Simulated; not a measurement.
**BAsH (quartet): wB97M-V, B2PLYP over vertical spin and charge gaps, def2-QZVPP**

Aim: run BAsH (quartet) with these functionals over vertical spin and charge gaps, and hold them against the top wave-function level at the same points.

The runs use an electronic-structure code, Gaussian basis; def2-QZVPP, all electrons in the functionals, frozen cores in the correlation of double hybrids and RPA.

To be run: wB97M-V, B2PLYP, at charge 0, quartet; charge 0, doublet; charge 0, sextet; charge 1, triplet; charge 1, quintet.

10 further runs of the same task are left out: 10 set aside as unsound or not needed.

**1. What is computed**

The geometry is a PBE0/def2-TZVP stationary point (not a proven minimum). No spin-orbit coupling is included. The filled d shell of As may be among the frozen orbitals whatever the setting's name suggests; the logs give the count.

3 atoms, charge 0, spin multiplicity 4.

Atoms are counted from 1 here; the program's logs count them from 0.

Bond lengths: B1–As2 2.040 Å, B1–H3 1.201 Å. Angles: As2–B1–H3 122.0°.

No dispersion term is added; wB97M-V holds VV10 nonlocal correlation.

The geometry shown and the zero of energy belong to the point charge 0, quartet. The yardstick, RCCSD(T), and other wave-function levels (R restricted, U unrestricted, valence and pair active spaces) come from earlier runs.

**2. wB97M-V, charge 0, quartet**

The input, in.yaml:

```yaml
crystal:
  periodic: [false, false, false]
  atoms:
    - {symbol: B, position_ang: [0.000000, -0.193311, 1.744117]}
    - {symbol: As, position_ang: [0.000000, 0.017763, -0.285079]}
    - {symbol: H, position_ang: [0.000000, 0.753084, 2.483201]}
basis:
  gaussian: {orbitals: "def2-QZVPP.json"}
magnetization: {spin_polarized: true, initial_magnetization: 3}
hamiltonian: {xc: {name: wB97M-V}}
output: {orbitals: {seedname: orbitals}}
```

On the command line:

```bash
$ dft run in.yaml --threads 1 --pin off --events-out ev --progress --plain --max-ram 2393MiB
```

What it wrote:

```text
Functional definition: wB97M-V
  name "wB97M-V"
  cite "Mardirossian & Head-Gordon, J. Chem. Phys. 144, 214110 (2016) doi:10.1063/1.4952647"
  cite "Becke, J. Chem. Phys. 107, 8554 (1997) doi:10.1063/1.475007"
  cite "Vydrov & Van Voorhis, J. Chem. Phys. 133, 244103 (2010) doi:10.1063/1.3521275"
  # Of w^i u^j: cxij and so on, Table III.
  parameter omega = 0.3/bohr
  parameter cx = 0.15
  parameter cx01 = 1.007
  parameter cx10 = 0.259
  parameter css00 = 0.443
  parameter css04 = -1.437
  parameter css10 = -4.535
  parameter css20 = -3.390
  parameter css43 = 4.278
  parameter cos00 = 1.000
  parameter cos10 = 1.358
  parameter cos20 = 2.924
  parameter cos21 = -8.812
  parameter cos60 = -1.390
  parameter cos61 = 9.142
  parameter b = 6.0
  parameter c = 0.01
  gx(w, u) = 1 - cx + cx01*u + cx10*w
  gss(w, u) = css00 + css04*u^4 + css10*w + css20*w^2 + css43*w^4*u^3
  gos(w, u) = cos00 + cos10*w + (cos20 + cos21*u)*w^2 + (cos60 + cos61*u)*w^6
  exchange = spin_sum(e_x_unif_sr(omega)*gx(b97_w, b97_u_x)) + cx*exact_x_sr(omega) + exact_x_lr(omega)
  correlation = spin_sum(e_c_pw_mod_same_spin*gss(b97_w, b97_u_same))
      + integral(e_c_pw_mod_opposite_spin*gos(b97_w_opposite, b97_u_opposite)) + vv10(b, c)
778 factors; their error is unknown
169 factors; integrals over basis functions are off by at most 2.1e-5 eV
mean field evaluation 1: about -61526.4273 eV, gradient 1.0e1 eV
mean field evaluation 2: about -61526.9868 eV, gradient 7.7e0 eV
mean field evaluation 4: about -61527.2252 eV, gradient 8.6e-1 eV
mean field evaluation 8: about -61527.2472 eV, gradient 1.2e-1 eV
mean field evaluation 16: about -61527.3293 eV, gradient 1.7e-3 eV
mean field -61527.32926552 eV, -2261.0876457860 hartree, gradient 4.6e-5 eV, S^2 3.753549; 1 other end points of the search recorded, 0 dependent functions left out
reference -61527.32930561 eV, -2261.0876472594 hartree; 21, 18 occupied and 155, 158 virtual orbitals, 778 factors
Total energy: -61527.32930561 eV, -2261.0876472594 hartree
```

Run time: 24 s. Hardware: 1 thread of Arm Neoverse V1, shared host; peak memory 0.46 GiB.

From the report: ⟨S²⟩ of the determinant 3.754 (pure quartet: 3.75).

**3. wB97M-V, charge 0, doublet**

in.yaml, as its differences from that of step 2:

```diff
@@ -8,3 +8,3 @@
   gaussian: {orbitals: "def2-QZVPP.json"}
-magnetization: {spin_polarized: true, initial_magnetization: 3}
+magnetization: {spin_polarized: true, initial_magnetization: 1}
 hamiltonian: {xc: {name: wB97M-V}}
```

The command is unchanged.

What it wrote:

```text
Functional definition: wB97M-V
  name "wB97M-V"
  cite "Mardirossian & Head-Gordon, J. Chem. Phys. 144, 214110 (2016) doi:10.1063/1.4952647"
  cite "Becke, J. Chem. Phys. 107, 8554 (1997) doi:10.1063/1.475007"
  cite "Vydrov & Van Voorhis, J. Chem. Phys. 133, 244103 (2010) doi:10.1063/1.3521275"
  # Of w^i u^j: cxij and so on, Table III.
  parameter omega = 0.3/bohr
  parameter cx = 0.15
  parameter cx01 = 1.007
  parameter cx10 = 0.259
  parameter css00 = 0.443
  parameter css04 = -1.437
  parameter css10 = -4.535
  parameter css20 = -3.390
  parameter css43 = 4.278
  parameter cos00 = 1.000
  parameter cos10 = 1.358
  parameter cos20 = 2.924
  parameter cos21 = -8.812
  parameter cos60 = -1.390
  parameter cos61 = 9.142
  parameter b = 6.0
  parameter c = 0.01
  gx(w, u) = 1 - cx + cx01*u + cx10*w
  gss(w, u) = css00 + css04*u^4 + css10*w + css20*w^2 + css43*w^4*u^3
  gos(w, u) = cos00 + cos10*w + (cos20 + cos21*u)*w^2 + (cos60 + cos61*u)*w^6
  exchange = spin_sum(e_x_unif_sr(omega)*gx(b97_w, b97_u_x)) + cx*exact_x_sr(omega) + exact_x_lr(omega)
  correlation = spin_sum(e_c_pw_mod_same_spin*gss(b97_w, b97_u_same))
      + integral(e_c_pw_mod_opposite_spin*gos(b97_w_opposite, b97_u_opposite)) + vv10(b, c)
778 factors; their error is unknown
169 factors; integrals over basis functions are off by at most 2.1e-5 eV
mean field evaluation 1: about -61527.5984 eV, gradient 8.1e0 eV
mean field evaluation 2: about -61527.8726 eV, gradient 4.5e0 eV
mean field evaluation 4: about -61527.9328 eV, gradient 6.8e-1 eV
mean field evaluation 8: about -61527.9424 eV, gradient 1.3e-1 eV
mean field evaluation 16: about -61528.0264 eV, gradient 5.3e-3 eV
mean field evaluation 32: about -61528.0283 eV, gradient 3.9e-1 eV
mean field evaluation 64: about -61528.0446 eV, gradient 6.4e-2 eV
mean field -61528.11760680 eV, -2261.1166167937 hartree, gradient 4.4e-6 eV, S^2 1.082527; 4 other end points of the search recorded, 0 dependent functions left out
reference -61528.11764732 eV, -2261.1166182829 hartree; 20, 19 occupied and 156, 157 virtual orbitals, 778 factors
Total energy: -61528.11764732 eV, -2261.1166182829 hartree
```

It took 1.7 min on 1 thread of Arm Neoverse V1, shared host; peak memory 0.63 GiB.

From the report: ⟨S²⟩ of the determinant 1.083 (pure doublet: 0.75).

From charge 0, quartet: -0.788 eV.

**4. wB97M-V, charge 0, sextet**

in.yaml, as its differences from that of step 3:

```diff
@@ -8,3 +8,3 @@
   gaussian: {orbitals: "def2-QZVPP.json"}
-magnetization: {spin_polarized: true, initial_magnetization: 1}
+magnetization: {spin_polarized: true, initial_magnetization: 5}
 hamiltonian: {xc: {name: wB97M-V}}
```

Same command.

What it wrote:

```text
Functional definition: wB97M-V
  name "wB97M-V"
  cite "Mardirossian & Head-Gordon, J. Chem. Phys. 144, 214110 (2016) doi:10.1063/1.4952647"
  cite "Becke, J. Chem. Phys. 107, 8554 (1997) doi:10.1063/1.475007"
  cite "Vydrov & Van Voorhis, J. Chem. Phys. 133, 244103 (2010) doi:10.1063/1.3521275"
  # Of w^i u^j: cxij and so on, Table III.
  parameter omega = 0.3/bohr
  parameter cx = 0.15
  parameter cx01 = 1.007
  parameter cx10 = 0.259
  parameter css00 = 0.443
  parameter css04 = -1.437
  parameter css10 = -4.535
  parameter css20 = -3.390
  parameter css43 = 4.278
  parameter cos00 = 1.000
  parameter cos10 = 1.358
  parameter cos20 = 2.924
  parameter cos21 = -8.812
  parameter cos60 = -1.390
  parameter cos61 = 9.142
  parameter b = 6.0
  parameter c = 0.01
  gx(w, u) = 1 - cx + cx01*u + cx10*w
  gss(w, u) = css00 + css04*u^4 + css10*w + css20*w^2 + css43*w^4*u^3
  gos(w, u) = cos00 + cos10*w + (cos20 + cos21*u)*w^2 + (cos60 + cos61*u)*w^6
  exchange = spin_sum(e_x_unif_sr(omega)*gx(b97_w, b97_u_x)) + cx*exact_x_sr(omega) + exact_x_lr(omega)
  correlation = spin_sum(e_c_pw_mod_same_spin*gss(b97_w, b97_u_same))
      + integral(e_c_pw_mod_opposite_spin*gos(b97_w_opposite, b97_u_opposite)) + vv10(b, c)
778 factors; their error is unknown
169 factors; integrals over basis functions are off by at most 2.1e-5 eV
mean field evaluation 1: about -61521.9149 eV, gradient 1.5e1 eV
mean field evaluation 2: about -61522.8422 eV, gradient 1.2e1 eV
mean field evaluation 4: about -61523.2979 eV, gradient 9.4e-1 eV
mean field evaluation 8: about -61523.3139 eV, gradient 5.2e-2 eV
mean field evaluation 16: about -61523.3960 eV, gradient 3.4e-4 eV
mean field -61523.39603627 eV, -2260.9431022771 hartree, gradient 5.3e-5 eV, S^2 8.751856; 0 other end points of the search recorded, 0 dependent functions left out
reference -61523.39607550 eV, -2260.9431037188 hartree; 22, 17 occupied and 154, 159 virtual orbitals, 778 factors
Total energy: -61523.39607550 eV, -2260.9431037188 hartree
```

Run time: 20 s. Hardware: 1 thread of Arm Neoverse V1, shared host; peak memory 0.46 GiB.

From the report: ⟨S²⟩ of the determinant 8.752 (pure sextet: 8.75).

From charge 0, quartet: +3.933 eV.

**5. wB97M-V, charge 1, triplet**

in.yaml, as its differences from that of step 4:

```diff
@@ -8,3 +8,4 @@
   gaussian: {orbitals: "def2-QZVPP.json"}
-magnetization: {spin_polarized: true, initial_magnetization: 5}
+total_charge: 1
+magnetization: {spin_polarized: true, initial_magnetization: 2}
 hamiltonian: {xc: {name: wB97M-V}}
```

The command is unchanged.

What it wrote:

```text
Functional definition: wB97M-V
  name "wB97M-V"
  cite "Mardirossian & Head-Gordon, J. Chem. Phys. 144, 214110 (2016) doi:10.1063/1.4952647"
  cite "Becke, J. Chem. Phys. 107, 8554 (1997) doi:10.1063/1.475007"
  cite "Vydrov & Van Voorhis, J. Chem. Phys. 133, 244103 (2010) doi:10.1063/1.3521275"
  # Of w^i u^j: cxij and so on, Table III.
  parameter omega = 0.3/bohr
  parameter cx = 0.15
  parameter cx01 = 1.007
  parameter cx10 = 0.259
  parameter css00 = 0.443
  parameter css04 = -1.437
  parameter css10 = -4.535
  parameter css20 = -3.390
  parameter css43 = 4.278
  parameter cos00 = 1.000
  parameter cos10 = 1.358
  parameter cos20 = 2.924
  parameter cos21 = -8.812
  parameter cos60 = -1.390
  parameter cos61 = 9.142
  parameter b = 6.0
  parameter c = 0.01
  gx(w, u) = 1 - cx + cx01*u + cx10*w
  gss(w, u) = css00 + css04*u^4 + css10*w + css20*w^2 + css43*w^4*u^3
  gos(w, u) = cos00 + cos10*w + (cos20 + cos21*u)*w^2 + (cos60 + cos61*u)*w^6
  exchange = spin_sum(e_x_unif_sr(omega)*gx(b97_w, b97_u_x)) + cx*exact_x_sr(omega) + exact_x_lr(omega)
  correlation = spin_sum(e_c_pw_mod_same_spin*gss(b97_w, b97_u_same))
      + integral(e_c_pw_mod_opposite_spin*gos(b97_w_opposite, b97_u_opposite)) + vv10(b, c)
778 factors; their error is unknown
169 factors; integrals over basis functions are off by at most 2.1e-5 eV
mean field evaluation 1: about -61518.9518 eV, gradient 1.1e1 eV
mean field evaluation 2: about -61519.4210 eV, gradient 6.9e0 eV
mean field evaluation 4: about -61519.6481 eV, gradient 9.8e-1 eV
mean field evaluation 8: about -61519.6530 eV, gradient 6.6e-2 eV
mean field evaluation 16: about -61519.7344 eV, gradient 2.7e-3 eV
mean field -61519.73441899 eV, -2260.8085403242 hartree, gradient 6.1e-5 eV, S^2 2.006383; 0 other end points of the search recorded, 0 dependent functions left out
reference -61519.73446160 eV, -2260.8085418899 hartree; 20, 18 occupied and 156, 158 virtual orbitals, 778 factors
Total energy: -61519.73446160 eV, -2260.8085418899 hartree
```

Wall time 23 s (1 thread of Arm Neoverse V1, shared host); peak memory 0.45 GiB.

From the report: ⟨S²⟩ of the determinant 2.006 (pure triplet: 2.00).

From charge 0, quartet: +7.595 eV.

**6. wB97M-V, charge 1, quintet**

in.yaml, as its differences from that of step 5:

```diff
@@ -9,3 +9,3 @@
 total_charge: 1
-magnetization: {spin_polarized: true, initial_magnetization: 2}
+magnetization: {spin_polarized: true, initial_magnetization: 4}
 hamiltonian: {xc: {name: wB97M-V}}
```

Launched as before.

What it wrote:

```text
Functional definition: wB97M-V
  name "wB97M-V"
  cite "Mardirossian & Head-Gordon, J. Chem. Phys. 144, 214110 (2016) doi:10.1063/1.4952647"
  cite "Becke, J. Chem. Phys. 107, 8554 (1997) doi:10.1063/1.475007"
  cite "Vydrov & Van Voorhis, J. Chem. Phys. 133, 244103 (2010) doi:10.1063/1.3521275"
  # Of w^i u^j: cxij and so on, Table III.
  parameter omega = 0.3/bohr
  parameter cx = 0.15
  parameter cx01 = 1.007
  parameter cx10 = 0.259
  parameter css00 = 0.443
  parameter css04 = -1.437
  parameter css10 = -4.535
  parameter css20 = -3.390
  parameter css43 = 4.278
  parameter cos00 = 1.000
  parameter cos10 = 1.358
  parameter cos20 = 2.924
  parameter cos21 = -8.812
  parameter cos60 = -1.390
  parameter cos61 = 9.142
  parameter b = 6.0
  parameter c = 0.01
  gx(w, u) = 1 - cx + cx01*u + cx10*w
  gss(w, u) = css00 + css04*u^4 + css10*w + css20*w^2 + css43*w^4*u^3
  gos(w, u) = cos00 + cos10*w + (cos20 + cos21*u)*w^2 + (cos60 + cos61*u)*w^6
  exchange = spin_sum(e_x_unif_sr(omega)*gx(b97_w, b97_u_x)) + cx*exact_x_sr(omega) + exact_x_lr(omega)
  correlation = spin_sum(e_c_pw_mod_same_spin*gss(b97_w, b97_u_same))
      + integral(e_c_pw_mod_opposite_spin*gos(b97_w_opposite, b97_u_opposite)) + vv10(b, c)
778 factors; their error is unknown
169 factors; integrals over basis functions are off by at most 2.1e-5 eV
mean field evaluation 1: about -61515.8230 eV, gradient 1.3e1 eV
mean field evaluation 2: about -61516.4625 eV, gradient 8.8e0 eV
mean field evaluation 4: about -61516.7706 eV, gradient 9.8e-1 eV
mean field evaluation 8: about -61516.7797 eV, gradient 5.4e-2 eV
mean field evaluation 16: about -61516.8611 eV, gradient 2.7e-4 eV
mean field -61516.86109644 eV, -2260.7029476682 hartree, gradient 5.2e-5 eV, S^2 6.002353; 1 other end points of the search recorded, 0 dependent functions left out
reference -61516.86113839 eV, -2260.7029492098 hartree; 21, 17 occupied and 155, 159 virtual orbitals, 778 factors
Total energy: -61516.86113839 eV, -2260.7029492098 hartree
```

It took 24 s on 1 thread of Arm Neoverse V1, shared host; peak memory 0.45 GiB.

From the report: ⟨S²⟩ of the determinant 6.002 (pure quintet: 6.00).

From charge 0, quartet: +10.468 eV.

[end of part 1 of 2]
